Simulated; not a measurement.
# LiC6: structure types compared, part 2 of 4

2 trial structures of LiC6 are relaxed, then compared.

DFT PBE, scalar-relativistic, plane waves, PAW. Earlier steps stand in the parts before.

### Step 3. The relaxation (candidate A)

input.yaml

```yaml
crystal:
  lattice:
    - [4.3069321529, 0.0, 0.0]
    - [-2.1534660765, 3.7299126568, 0.0]
    - [0.0, 0.0, 3.6495039]
  atoms:
    - { symbol: Li, position: [0.0, 0.0, 0.0] }
    - { symbol: C, position: [0.0, 0.3336124, 0.5] }
    - { symbol: C, position: [0.6663876, 0.6663876, 0.5] }
    - { symbol: C, position: [0.3336124, 0.0, 0.5] }
    - { symbol: C, position: [0.0, 0.6663876, 0.5] }
    - { symbol: C, position: [0.3336124, 0.3336124, 0.5] }
    - { symbol: C, position: [0.6663876, 0.0, 0.5] }
basis:
  ecutwfc: 420
kpoints:
  mp_grid: { grid: [12, 12, 10] }
hamiltonian:
  xc: pbe
scf:
  occupations: { method: gaussian, width: 0.1 }
output:
  forces: true
  stress: true
  eigenvalues: true
relax:
  adjacent_minimum: "off"
  f_tol: 0.01
  max_steps: 80
  cell: { stress_tol: 0.05 }
```

Run with:

```console
$ dft run input.yaml --threads 1 --pin off --max-ram 2560MiB --backend cpu --events-out ev --progress --plain --runs-dir out
```

What it wrote:

```text
Warning: RAYON_NUM_THREADS=1 ignored (pool sized by the plan → 1); use --threads N
Engine: dft, x86_64-unknown-linux-gnu
Pseudopotentials: kind: paw
Pseudopotential: Li, paw, valence charge 3, recommended cutoff 420 eV (normal), Li.paw
Pseudopotential: C, paw, valence charge 4, recommended cutoff 420 eV (normal), C.paw
Functional definition: PBE
  parameter kappa = 0.804
  parameter beta = 0.06672455060314922
  exchange = pbe_x(kappa = kappa, mu = beta*pi^2/3)
  correlation = pbe_c(beta = beta)
Crystal: 7 atoms, lattice volume = 58.627 Å³
Basis set: ecut = 420 eV, 1147 PW (Γ), exchange–correlation on 60×60×50 points (8 copies of the dense FFT grid, shifted against one another)
Bands: 21, of which v1, the nominal top of the filled ones, is band 14 counted from 1 (13 counted from 0)
Symmetry: 24 space group operations
Space group: P6/mmm (ITA 191), of the structure as read, at distance tolerance 3.9e-5 Å
k-points: 114 of 1440
Non-local potential: Li, projectors of the file, l = 0: 3, l = 1: 2, l = 2: 1
Non-local potential: C, projectors of the file, l = 0: 2, l = 1: 2, l = 2: 1
PAW form: soft (Blöchl's): semilocal exchange-correlation on the pseudo side does not see the compensation charge
PAW one-centre angular grid: Li, 110 points (default); XC on 64 Gauss nodes
PAW one-centre angular grid: C, 110 points (default); XC on 64 Gauss nodes
Initial density: superposition of atomic densities (neutral atoms: chi_scale 0, normalization atom), corrected by the library's trained network
Initial wavefunctions: pseudopotential atomic-orbital guess
Functional: x = pbe(κ = 0.804, μ = 0.2195149727645171), c = pbe(β = 0.06672455060314922)
SCF iter   1: F=—  HF=-1710.400299 eV  |F-HF|=—  |Δ(HF+E_count)|=         —  Δρ=4.43e-3  dr2=1.17e-2  ethr=1.77e-3  ⟨swp⟩=5.7  Hψ=12235  notcnv=0  defer=54
preconditioner: auto → LDOS  [metal: Δε(μ)=0.021 eV  Ē_g=15.715 eV  σ=0.100 eV  W_gap=0.12  n_scr=8 (ndim 8)  ℏωp=24.2 eV  f_vac=0.019  D(μ)=1.38/eV (n_scr^D=8)  β→1.0]
SCF iter   2: F=—  HF=-1710.400042 eV  |F-HF|=—  |Δ(HF+E_count)|=   2.57e-4  Δρ=1.60e-3  dr2=1.79e-3  ethr=4.34e-5  ⟨swp⟩=2.1  Hψ=4576  notcnv=0  defer=92
SCF iter   3: F=—  HF=-1710.399711 eV  |F-HF|=—  |Δ(HF+E_count)|=   3.31e-4  Δρ=5.14e-4  dr2=2.47e-4  ethr=6.62e-6  ⟨swp⟩=2.0  Hψ=3422  notcnv=0  defer=92
SCF iter   4: F=—  HF=-1710.399656 eV  |F-HF|=—  |Δ(HF+E_count)|=   5.56e-5  Δρ=1.41e-4  dr2=1.53e-5  ethr=9.15e-7  ⟨swp⟩=2.1  Hψ=3270  notcnv=0  defer=92
SCF iter   5: F=—  HF=-1710.399591 eV  |F-HF|=—  |Δ(HF+E_count)|=   6.50e-5  Δρ=2.47e-5  dr2=4.11e-7  ethr=5.68e-8  ⟨swp⟩=2.2  Hψ=3351  notcnv=0  defer=92
SCF iter   6: F=-1710.399591 eV  HF=-1710.399591 eV  |F-HF|=1.82e-10  |Δ(HF+E_count)|=   2.45e-8  Δρ=2.30e-6  dr2=3.35e-9  ethr=3.70e-10  ⟨swp⟩=10.1  Hψ=12142  notcnv=0
SCF 1 converged in 6 iterations: F = -1710.399591 eV  dr2 = 3.35e-9
relax step   1: F+E_penalty+E_count = -1710.39959067 eV  Δ(F+E_penalty+E_count) = +0.000e0 eV  max|allowed force component| = 1.169e-2 eV/Å  Δτ_max = 0.0000 Å  P = +3.560 GPa  Ω = 58.627 Å³  (6 SCF iters, dr2 threshold 1.00e-7 eV, accepted)
Crystal: 7 atoms, lattice volume = 59.490 Å³
Basis set: ecut = 420 eV, 1183 PW (Γ), exchange–correlation on 60×60×50 points (8 copies of the dense FFT grid, shifted against one another)
Initial density: handed on by an earlier stage of this run
Initial wavefunctions: those handed on with the density
iter 1 solved again at ethr=1.90e-5 eV; its pass at ethr=3.10e-3 eV (dr2=5.12e-3 eV) is discarded
SCF iter   1: F=—  HF=-1710.409417 eV  |F-HF|=—  |Δ(HF+E_count)|=         —  Δρ=2.27e-3  dr2=4.19e-3  ethr=1.90e-5  ⟨swp⟩=2.3  Hψ=13680  notcnv=0
preconditioner: auto → LDOS  [metal: Δε(μ)=0.019 eV  Ē_g=15.602 eV  σ=0.100 eV  W_gap=0.11  n_scr=8 (ndim 8)  ℏωp=24.1 eV  f_vac=0.037  D(μ)=1.37/eV (n_scr^D=8)  β→1.0]
SCF iter   2: F=—  HF=-1710.407791 eV  |F-HF|=—  |Δ(HF+E_count)|=   1.63e-3  Δρ=7.92e-4  dr2=2.07e-4  ethr=1.55e-5  ⟨swp⟩=2.0  Hψ=3655  notcnv=0
SCF iter   3: F=—  HF=-1710.407745 eV  |F-HF|=—  |Δ(HF+E_count)|=   4.58e-5  Δρ=1.81e-4  dr2=3.08e-5  ethr=7.68e-7  ⟨swp⟩=2.0  Hψ=3620  notcnv=0
SCF iter   4: F=—  HF=-1710.407739 eV  |F-HF|=—  |Δ(HF+E_count)|=   5.82e-6  Δρ=6.73e-5  dr2=3.80e-6  ethr=1.14e-7  ⟨swp⟩=2.0  Hψ=3498  notcnv=0
SCF iter   5: F=-1710.407738 eV  HF=-1710.407738 eV  |F-HF|=1.18e-8  |Δ(HF+E_count)|=   1.16e-6  Δρ=7.76e-6  dr2=4.68e-8  ethr=2.59e-9  ⟨swp⟩=7.1  Hψ=11707  notcnv=0
SCF 2 converged in 5 iterations: F = -1710.407738 eV  dr2 = 4.68e-8
relax step   2: F+E_penalty+E_count = -1710.40773799 eV  Δ(F+E_penalty+E_count) = -8.147e-3 eV  max|allowed force component| = 1.594e-2 eV/Å  Δτ_max = 0.0001 Å  P = +1.416 GPa  Ω = 59.490 Å³  energy of the carried Pulay correction = -2.690e-3 eV  (5 SCF iters, dr2 threshold 7.00e-7 eV, accepted)
Crystal: 7 atoms, lattice volume = 60.411 Å³
iter 1 solved again at ethr=1.16e-5 eV; its pass at ethr=3.10e-3 eV (dr2=3.14e-3 eV) is discarded
SCF iter   1: F=—  HF=-1710.409684 eV  |F-HF|=—  |Δ(HF+E_count)|=         —  Δρ=1.96e-3  dr2=3.30e-3  ethr=1.16e-5  ⟨swp⟩=1.9  Hψ=14335  notcnv=0
preconditioner: auto → LDOS  [metal: Δε(μ)=0.016 eV  Ē_g=15.516 eV  σ=0.100 eV  W_gap=0.09  n_scr=20 (ndim 8)  ℏωp=23.9 eV  f_vac=0.043  D(μ)=1.35/eV (n_scr^D=8)  β→1.0]
SCF iter   2: F=—  HF=-1710.408511 eV  |F-HF|=—  |Δ(HF+E_count)|=   1.17e-3  Δρ=7.50e-4  dr2=2.46e-4  ethr=1.16e-5  ⟨swp⟩=2.0  Hψ=3658  notcnv=0
SCF iter   3: F=—  HF=-1710.408429 eV  |F-HF|=—  |Δ(HF+E_count)|=   8.16e-5  Δρ=2.08e-4  dr2=4.17e-5  ethr=9.12e-7  ⟨swp⟩=2.0  Hψ=3631  notcnv=0
SCF iter   4: F=—  HF=-1710.408419 eV  |F-HF|=—  |Δ(HF+E_count)|=   1.03e-5  Δρ=5.89e-5  dr2=3.21e-6  ethr=1.55e-7  ⟨swp⟩=2.0  Hψ=3424  notcnv=0
SCF iter   5: F=-1710.408418 eV  HF=-1710.408418 eV  |F-HF|=3.39e-8  |Δ(HF+E_count)|=   8.94e-7  Δρ=9.50e-6  dr2=8.57e-8  ethr=2.59e-9  ⟨swp⟩=7.2  Hψ=11788  notcnv=0
SCF 3 converged in 5 iterations: F = -1710.408418 eV  dr2 = 8.57e-8
relax step   3: F+E_penalty+E_count = -1710.40841814 eV  Δ(F+E_penalty+E_count) = -6.802e-4 eV  max|allowed force component| = 3.514e-3 eV/Å  Δτ_max = 0.0000 Å  P = +0.036 GPa  Ω = 60.411 Å³  energy of the carried Pulay correction = -5.519e-3 eV  (5 SCF iters, dr2 threshold 7.00e-7 eV, accepted)
Initial wavefunctions: pseudopotential atomic-orbital guess (no wavefunctions were taken with the density)
iter 1 solved again at ethr=2.27e-8 eV; its pass at ethr=3.10e-3 eV (dr2=6.13e-6 eV) is discarded
SCF iter   1: F=—  HF=-1710.415720 eV  |F-HF|=—  |Δ(HF+E_count)|=         —  Δρ=2.17e-4  dr2=3.76e-6  ethr=2.27e-8  ⟨swp⟩=3.1  Hψ=18818  notcnv=0
preconditioner: auto → LDOS  [metal: Δε(μ)=0.009 eV  Ē_g=15.531 eV  σ=0.100 eV  W_gap=0.05  n_scr=20 (ndim 8)  ℏωp=23.9 eV  f_vac=0.040  D(μ)=1.35/eV (n_scr^D=8)  β→1.0]
SCF iter   2: F=—  HF=-1710.415685 eV  |F-HF|=—  |Δ(HF+E_count)|=   3.50e-5  Δρ=1.91e-5  dr2=1.39e-7  ethr=1.39e-8  ⟨swp⟩=2.0  Hψ=3839  notcnv=0
SCF iter   3: F=—  HF=-1710.415685 eV  |F-HF|=—  |Δ(HF+E_count)|=   4.92e-8  Δρ=2.94e-6  dr2=2.32e-9  ethr=5.15e-10  ⟨swp⟩=2.0  Hψ=3690  notcnv=0
SCF iter   4: F=—  HF=-1710.415685 eV  |F-HF|=—  |Δ(HF+E_count)|=   1.48e-9  Δρ=4.54e-7  dr2=1.22e-10  ethr=1.00e-12  ⟨swp⟩=7.5  Hψ=10826  notcnv=0
SCF iter   5: F=-1710.415685 eV  HF=-1710.415685 eV  |F-HF|=1.68e-11  |Δ(HF+E_count)|=  8.23e-11  Δρ=1.74e-7  dr2=2.74e-11  ethr=1.00e-12  ⟨swp⟩=5.0  Hψ=7864  notcnv=0
SCF 4 converged in 5 iterations: F = -1710.415685 eV  dr2 = 2.74e-11
relax step   4: F+E_penalty+E_count = -1710.41568539 eV  Δ(F+E_penalty+E_count) = -7.267e-3 eV  max|allowed force component| = 3.619e-3 eV/Å  Δτ_max = 0.0000 Å  P = +0.201 GPa  Ω = 60.411 Å³  stress off target by 3.86e-1 GPa  SCF on the basis re-selected at this cell (its energy is not comparable with the rows above)  (5 SCF iters)
basis re-selected at this cell: Δ(F+E_penalty+E_count) = -7.267e-3 eV, ΔP = +0.165 GPa vs the last step (what re-selecting the basis moved, of the pressure what is left beyond the Pulay correction that the steps carried, after the strain that the cell walked since its last selection, with what the two solves' SCF thresholds leave and, on support functions, any second-order correction that the steps lacked; it is no measure of the basis error at this ecutwfc). This SCF's stress stands 3.86e-1 GPa from its target on what of the cell is left free (relax.cell.stress_tol is 5.00e-2 GPa) and its largest allowed force component is 3.62e-3 eV/Å (relax.f_tol is 1.00e-2 eV/Å): not within both, so this SCF does not close the relaxation
Crystal: 7 atoms, lattice volume = 60.695 Å³
Basis set: ecut = 420 eV, 1195 PW (Γ), exchange–correlation on 60×60×50 points (8 copies of the dense FFT grid, shifted against one another)
iter 1 solved again at ethr=1.14e-6 eV; its pass at ethr=3.10e-3 eV (dr2=3.07e-4 eV) is discarded
SCF iter   1: F=—  HF=-1710.415218 eV  |F-HF|=—  |Δ(HF+E_count)|=         —  Δρ=5.07e-4  dr2=2.16e-4  ethr=1.14e-6  ⟨swp⟩=2.6  Hψ=14179  notcnv=0
preconditioner: auto → LDOS  [metal: Δε(μ)=0.012 eV  Ē_g=15.503 eV  σ=0.100 eV  W_gap=0.07  n_scr=20 (ndim 8)  ℏωp=23.8 eV  f_vac=0.042  D(μ)=1.33/eV (n_scr^D=8)  β→1.0]
SCF iter   2: F=—  HF=-1710.415070 eV  |F-HF|=—  |Δ(HF+E_count)|=   1.48e-4  Δρ=2.05e-4  dr2=2.29e-5  ethr=8.00e-7  ⟨swp⟩=2.0  Hψ=3633  notcnv=0
SCF iter   3: F=—  HF=-1710.415069 eV  |F-HF|=—  |Δ(HF+E_count)|=   7.84e-7  Δρ=6.38e-5  dr2=3.98e-6  ethr=8.47e-8  ⟨swp⟩=2.0  Hψ=3615  notcnv=0
SCF iter   4: F=-1710.415068 eV  HF=-1710.415068 eV  |F-HF|=2.25e-7  |Δ(HF+E_count)|=   9.77e-7  Δρ=1.91e-5  dr2=3.67e-7  ethr=1.38e-9  ⟨swp⟩=3.9  Hψ=9975  notcnv=0
SCF 5 converged in 4 iterations: F = -1710.415068 eV  dr2 = 3.67e-7
relax step   5: F+E_penalty+E_count = -1710.41506805 eV  Δ(F+E_penalty+E_count) = +6.173e-4 eV  max|allowed force component| = 3.955e-5 eV/Å  Δτ_max = 0.0000 Å  P = +0.032 GPa  Ω = 60.695 Å³  energy of the carried Pulay correction = -9.829e-4 eV  (4 SCF iters, dr2 threshold 3.72e-7 eV, accepted)
Basis set: ecut = 420 eV, 1195 PW (Γ), exchange–correlation on 60×60×54 points (8 copies of the dense FFT grid, shifted against one another)
iter 1 solved again at ethr=1.40e-8 eV; its pass at ethr=3.10e-3 eV (dr2=3.79e-6 eV) is discarded
SCF iter   1: F=—  HF=-1710.416140 eV  |F-HF|=—  |Δ(HF+E_count)|=         —  Δρ=3.69e-5  dr2=3.44e-7  ethr=1.40e-8  ⟨swp⟩=3.4  Hψ=19139  notcnv=0
preconditioner: auto → LDOS  [metal: Δε(μ)=0.012 eV  Ē_g=15.507 eV  σ=0.100 eV  W_gap=0.07  n_scr=20 (ndim 8)  ℏωp=23.8 eV  f_vac=0.040  D(μ)=1.33/eV (n_scr^D=8)  β→1.0]
SCF iter   2: F=—  HF=-1710.416116 eV  |F-HF|=—  |Δ(HF+E_count)|=   2.41e-5  Δρ=8.69e-6  dr2=5.24e-8  ethr=1.27e-9  ⟨swp⟩=2.0  Hψ=3953  notcnv=0
SCF iter   3: F=—  HF=-1710.416116 eV  |F-HF|=—  |Δ(HF+E_count)|=   7.84e-9  Δρ=3.14e-6  dr2=8.70e-9  ethr=1.94e-10  ⟨swp⟩=2.0  Hψ=3615  notcnv=0
SCF iter   4: F=—  HF=-1710.416116 eV  |F-HF|=—  |Δ(HF+E_count)|=   2.47e-9  Δρ=1.23e-6  dr2=1.11e-9  ethr=3.22e-11  ⟨swp⟩=2.7  Hψ=3704  notcnv=0
SCF iter   5: F=-1710.416116 eV  HF=-1710.416116 eV  |F-HF|=8.64e-12  |Δ(HF+E_count)|=  3.91e-10  Δρ=2.83e-7  dr2=5.19e-11  ethr=1.00e-12  ⟨swp⟩=4.0  Hψ=10069  notcnv=0
SCF 6 converged in 5 iterations: F = -1710.416116 eV  dr2 = 5.19e-11
relax step   6: F+E_penalty+E_count = -1710.41611639 eV  Δ(F+E_penalty+E_count) = -1.048e-3 eV  max|allowed force component| = 3.936e-4 eV/Å  Δτ_max = 0.0000 Å  P = +0.040 GPa  Ω = 60.695 Å³  stress off target by 7.24e-2 GPa  SCF on the basis re-selected at this cell (its energy is not comparable with the rows above)  (5 SCF iters)
basis re-selected at this cell: Δ(F+E_penalty+E_count) = -1.048e-3 eV, ΔP = +0.008 GPa vs the last step (what re-selecting the basis moved, of the pressure what is left beyond the Pulay correction that the steps carried, after the strain that the cell walked since its last selection, with what the two solves' SCF thresholds leave and, on support functions, any second-order correction that the steps lacked; it is no measure of the basis error at this ecutwfc). The dense FFT grid was sized anew with the basis: this SCF ran on 30×30×27 points, the steps before it on 30×30×25, so part of this shift can come from that change (see relax.cell in the input reference). This SCF's stress stands 7.24e-2 GPa from its target on what of the cell is left free (relax.cell.stress_tol is 5.00e-2 GPa) and its largest allowed force component is 3.94e-4 eV/Å (relax.f_tol is 1.00e-2 eV/Å): not within both, so this SCF does not close the relaxation
Crystal: 7 atoms, lattice volume = 60.755 Å³
iter 1 solved again at ethr=5.03e-8 eV; its pass at ethr=3.10e-3 eV (dr2=1.36e-5 eV) is discarded
SCF iter   1: F=—  HF=-1710.415955 eV  |F-HF|=—  |Δ(HF+E_count)|=         —  Δρ=1.07e-4  dr2=9.60e-6  ethr=5.03e-8  ⟨swp⟩=2.8  Hψ=13962  notcnv=0
preconditioner: auto → LDOS  [metal: Δε(μ)=0.012 eV  Ē_g=15.501 eV  σ=0.100 eV  W_gap=0.07  n_scr=20 (ndim 8)  ℏωp=23.8 eV  f_vac=0.040  D(μ)=1.33/eV (n_scr^D=8)  β→1.0]
SCF iter   2: F=—  HF=-1710.415925 eV  |F-HF|=—  |Δ(HF+E_count)|=   3.00e-5  Δρ=4.11e-5  dr2=8.54e-7  ethr=3.56e-8  ⟨swp⟩=2.0  Hψ=3625  notcnv=0
SCF iter   3: F=—  HF=-1710.415925 eV  |F-HF|=—  |Δ(HF+E_count)|=   1.44e-8  Δρ=1.32e-5  dr2=1.69e-7  ethr=3.16e-9  ⟨swp⟩=2.0  Hψ=3619  notcnv=0
SCF iter   4: F=—  HF=-1710.415925 eV  |F-HF|=—  |Δ(HF+E_count)|=   4.25e-8  Δρ=4.60e-6  dr2=2.02e-8  ethr=6.25e-10  ⟨swp⟩=2.4  Hψ=3650  notcnv=0
SCF iter   5: F=-1710.415925 eV  HF=-1710.415925 eV  |F-HF|=6.11e-10  |Δ(HF+E_count)|=   6.89e-9  Δρ=9.70e-7  dr2=9.42e-10  ethr=4.85e-11  ⟨swp⟩=4.5  Hψ=7325  notcnv=0
SCF 7 converged in 5 iterations: F = -1710.415925 eV  dr2 = 9.42e-10
relax step   7: F+E_penalty+E_count = -1710.41592516 eV  Δ(F+E_penalty+E_count) = +1.912e-4 eV  max|allowed force component| = 3.304e-4 eV/Å  Δτ_max = 0.0000 Å  P = +0.001 GPa  Ω = 60.755 Å³  energy of the carried Pulay correction = -2.047e-4 eV  (5 SCF iters, dr2 threshold 1.31e-8 eV, accepted)
iter 1 solved again at ethr=9.11e-9 eV; its pass at ethr=3.10e-3 eV (dr2=2.46e-6 eV) is discarded
SCF iter   1: F=—  HF=-1710.416134 eV  |F-HF|=—  |Δ(HF+E_count)|=         —  Δρ=1.54e-5  dr2=6.20e-9  ethr=9.11e-9  ⟨swp⟩=3.9  Hψ=19601  notcnv=0
preconditioner: auto → LDOS  [metal: Δε(μ)=0.012 eV  Ē_g=15.502 eV  σ=0.100 eV  W_gap=0.07  n_scr=20 (ndim 8)  ℏωp=23.8 eV  f_vac=0.040  D(μ)=1.33/eV (n_scr^D=8)  β→1.0]
SCF iter   2: F=—  HF=-1710.416109 eV  |F-HF|=—  |Δ(HF+E_count)|=   2.42e-5  Δρ=1.24e-6  dr2=6.98e-10  ethr=2.30e-11  ⟨swp⟩=2.9  Hψ=4489  notcnv=0
SCF iter   3: F=—  HF=-1710.416109 eV  |F-HF|=—  |Δ(HF+E_count)|=  4.07e-10  Δρ=3.55e-7  dr2=7.24e-11  ethr=2.58e-12  ⟨swp⟩=2.0  Hψ=3953  notcnv=0
SCF iter   4: F=-1710.416109 eV  HF=-1710.416109 eV  |F-HF|=5.91e-12  |Δ(HF+E_count)|=  8.28e-11  Δρ=9.10e-8  dr2=4.70e-12  ethr=1.00e-12  ⟨swp⟩=6.5  Hψ=9098  notcnv=0
SCF 8 converged in 4 iterations: F = -1710.416109 eV  dr2 = 4.70e-12
relax step   8: F+E_penalty+E_count = -1710.41610937 eV  Δ(F+E_penalty+E_count) = -1.842e-4 eV  max|allowed force component| = 3.522e-4 eV/Å  Δτ_max = 0.0000 Å  P = +0.002 GPa  Ω = 60.755 Å³  stress off target by 7.80e-3 GPa  SCF on the basis re-selected at this cell (its energy is not comparable with the rows above)  (4 SCF iters)
basis re-selected at this cell: Δ(F+E_penalty+E_count) = -1.842e-4 eV, ΔP = +0.001 GPa vs the last step (what re-selecting the basis moved, of the pressure what is left beyond the Pulay correction that the steps carried, after the strain that the cell walked since its last selection, with what the two solves' SCF thresholds leave and, on support functions, any second-order correction that the steps lacked; it is no measure of the basis error at this ecutwfc). This SCF's stress stands 7.80e-3 GPa from its target on what of the cell is left free (relax.cell.stress_tol is 5.00e-2 GPa) and its largest allowed force component is 3.52e-4 eV/Å (relax.f_tol is 1.00e-2 eV/Å): within both
SCF converged after 4 iterations
Free energy (F): -1710.416109 eV
Harris-Foulkes:  -1710.416109 eV  (|F-HF|=5.91e-12)
Internal energy: -1710.409464 eV  (E = F + TS)
E sigma→0 (E₀):  -1710.412787 eV
Entropy (-TS):   -0.006645 eV (-0.949 meV/atom)
Fermi energy:    8.371647 eV
--- Per-component energies (eV) ---
  E_band       = -121.716268
  E_kinetic    = 571.222738
  E_local      = -1063.520917  (includes V_loc(G=0)·N_el)
  E_nonlocal   = 128.855894
  E_hartree    = 334.092265
  E_xc         = -300.489926
  E_vxc        = -372.904482  (∫ρ·V_xc dr)
  E_paw        = -617.045436  (= ΣΔE_a)
  E_vpaw       = -53.554094  (= ΣTr[D̂ρ^β])
  E_aug_tail   = 0.000045  (compensation charges beyond the density's cutoff)
  E_ewald      = -763.524126
  E_smearing   = -0.006645  (= −TS)
  E_closure    = -0.000000  (closes the sum)
  Σ components = -1710.416109   (vs F -1710.416109, Δ=0.00e0)
--- Forces (eV/Å), atoms counted from 1 ---
  atom   1  Li    -0.00000000    -0.00000000     0.00000000
  atom   2  C      0.00017612    -0.00030505     0.00000000
  atom   3  C      0.00017612     0.00030505     0.00000000
  atom   4  C     -0.00035224    -0.00000000     0.00000000
  atom   5  C     -0.00017612     0.00030505     0.00000000
  atom   6  C     -0.00017612    -0.00030505     0.00000000
  atom   7  C      0.00035224     0.00000000     0.00000000
  max |Σ_I F_I| component: 9.23e-18 eV/Å
--- Stress (GPa, compression-positive) ---
       -0.001316      -0.000000       0.000000
       -0.000000      -0.001316       0.000000
        0.000000       0.000000       0.007797
  P = ⅓ Tr σ = 0.0017 GPa (0.017 kbar)
--- Band table (eV; the first three rows and the last of 114) ---
  k-point 0: bands = ["-39.4152", "-12.3389", "-5.6802", "-5.6802", "-5.4014", "-5.4014", "-3.4619", "-3.1947", "-0.3058", "4.0532", "4.0532", "6.9372", "6.9372", "7.2723", "7.2723", "9.7559", "14.7714", "14.7714", "15.5669", "15.5669", "16.2386"]
  k-point 1: bands = ["-39.4151", "-12.3306", "-5.6693", "-5.6693", "-5.3934", "-5.3934", "-3.4663", "-3.1890", "-0.4132", "4.0547", "4.0547", "6.7990", "6.7990", "7.1840", "7.1840", "10.0704", "14.8705", "14.8705", "15.7869", "15.7869", "16.2735"]
  k-point 2: bands = ["-39.4148", "-12.3086", "-5.6405", "-5.6405", "-5.3722", "-5.3722", "-3.4771", "-3.1740", "-0.6794", "4.0585", "4.0585", "6.4666", "6.4666", "6.9639", "6.9639", "10.9476", "14.9943", "14.9943", "16.3684", "16.5229", "16.5229"]
  k-point 113: bands = ["-39.4138", "-9.9269", "-9.5908", "-9.5908", "-2.4982", "-2.4982", "-2.4475", "1.3499", "1.3499", "1.4512", "1.5217", "1.5217", "1.6114", "10.9368", "10.9368", "11.3183", "13.9944", "14.3858", "14.3858", "16.2514", "16.2514"]
--- Relaxed structure (5 steps of the walk, 5 accepted, 3 SCFs on fresh bases) ---
  F+E_penalty+E_count = -1710.41610937 eV   max|allowed force component| = 3.522e-4 eV/Å   (the final SCF, on the basis selected at the relaxed cell)
  cell:  # Å, volume = 60.7546 Å³
    - [4.323759026809627, 2.8980448438976392e-11, 0.0]
    - [-2.1618795134299105, 3.744485157044928, 0.0]
    - [0.0, 0.0, 3.752541721130037]
  atoms:
    - { symbol: Li, position: [2.618115871237306e-21, 4.0383391910129517e-22, 0.0] }
    - { symbol: C, position: [2.7755575615628914e-17, 0.3335906442323562, 0.5] }
    - { symbol: C, position: [0.6664093557676437, 0.6664093557676439, 0.5] }
    - { symbol: C, position: [0.3335906442323561, 2.6983758453505653e-21, 0.5] }
    - { symbol: C, position: [-5.551115123125783e-17, 0.6664093557676438, 0.5] }
    - { symbol: C, position: [0.3335906442323562, 0.3335906442323561, 0.5] }
    - { symbol: C, position: [0.6664093557676437, -1.8907062747167755e-21, 0.5] }
```

Wall time 64 s (1 thread of Intel Xeon Platinum 8488C (Sapphire Rapids), shared host); peak memory 0.45 GiB.

Step by step:

| step | E - E(step 1) (eV/cell) | largest force component (eV/Å) | pressure (GPa) | volume (Å³) |
| --- | --- | --- | --- | --- |
| 1 | 0.0000 | 0.0117 | 3.56 | 58.63 |
| 2 | -0.0081 | 0.0159 | 1.42 | 59.49 |
| 3 | -0.0088 | 0.0035 | 0.04 | 60.41 |
| 4 | -0.0161 | 0.0036 | 0.20 | 60.41 |
| 5 | -0.0155 | 0.0000 | 0.03 | 60.69 |
| 6 | -0.0165 | 0.0004 | 0.04 | 60.69 |
| 7 | -0.0163 | 0.0003 | 0.00 | 60.75 |
| 8 | -0.0165 | 0.0004 | 0.00 | 60.75 |

Step 1 is the start. Steps 4, 6, 8 each repeat the geometry before them on a plane-wave basis chosen anew, so the energy can jump there without any move.

|  | before | after | change |
| --- | --- | --- | --- |
| a (Å) | 4.307 | 4.324 | +0.4 % |
| b (Å) | 4.307 | 4.324 | +0.4 % |
| c (Å) | 3.650 | 3.753 | +2.8 % |
| volume (Å³/atom) | 8.38 | 8.68 | +3.6 % |
| shortest distance (Å) | 1.433 | 1.439 | +0.4 % |
| space group (0.01 Å) | P6/mmm | P6/mmm | same |

The run keeps the 24 symmetry operations of the start, so it could not have lowered the symmetry.

### Step 4. Candidate B: CaB6 type (Pm-3m, No. 221)

Symmetry: Pm-3m, No. 221, cubic system. Conventional cell: a = 3.905 Å, b = 3.905 Å, c = 3.905 Å, α = 90.00°, β = 90.00°, γ = 90.00°. Around Li (site symmetry m-3m) lie 24 C at 2.87 Å. C (site symmetry 4mm) is surrounded by 5 C at 1.56 to 1.66 Å.

```cif
data_structure
_symmetry_space_group_name_H-M 'P 1'
_symmetry_Int_Tables_number 1
_cell_length_a 3.9051
_cell_length_b 3.9051
_cell_length_c 3.9051
_cell_angle_alpha 90.000
_cell_angle_beta 90.000
_cell_angle_gamma 90.000
_cell_volume 59.55
loop_
_atom_site_label
_atom_site_type_symbol
_atom_site_fract_x
_atom_site_fract_y
_atom_site_fract_z
_atom_site_occupancy
Li1 Li 0.00000 0.00000 0.00000 1
C1 C 0.50000 0.50000 0.20000 1
C2 C 0.50000 0.50000 0.80000 1
C3 C 0.20000 0.50000 0.50000 1
C4 C 0.80000 0.50000 0.50000 1
C5 C 0.50000 0.20000 0.50000 1
C6 C 0.50000 0.80000 0.50000 1
```

[end of part 2 of 4]
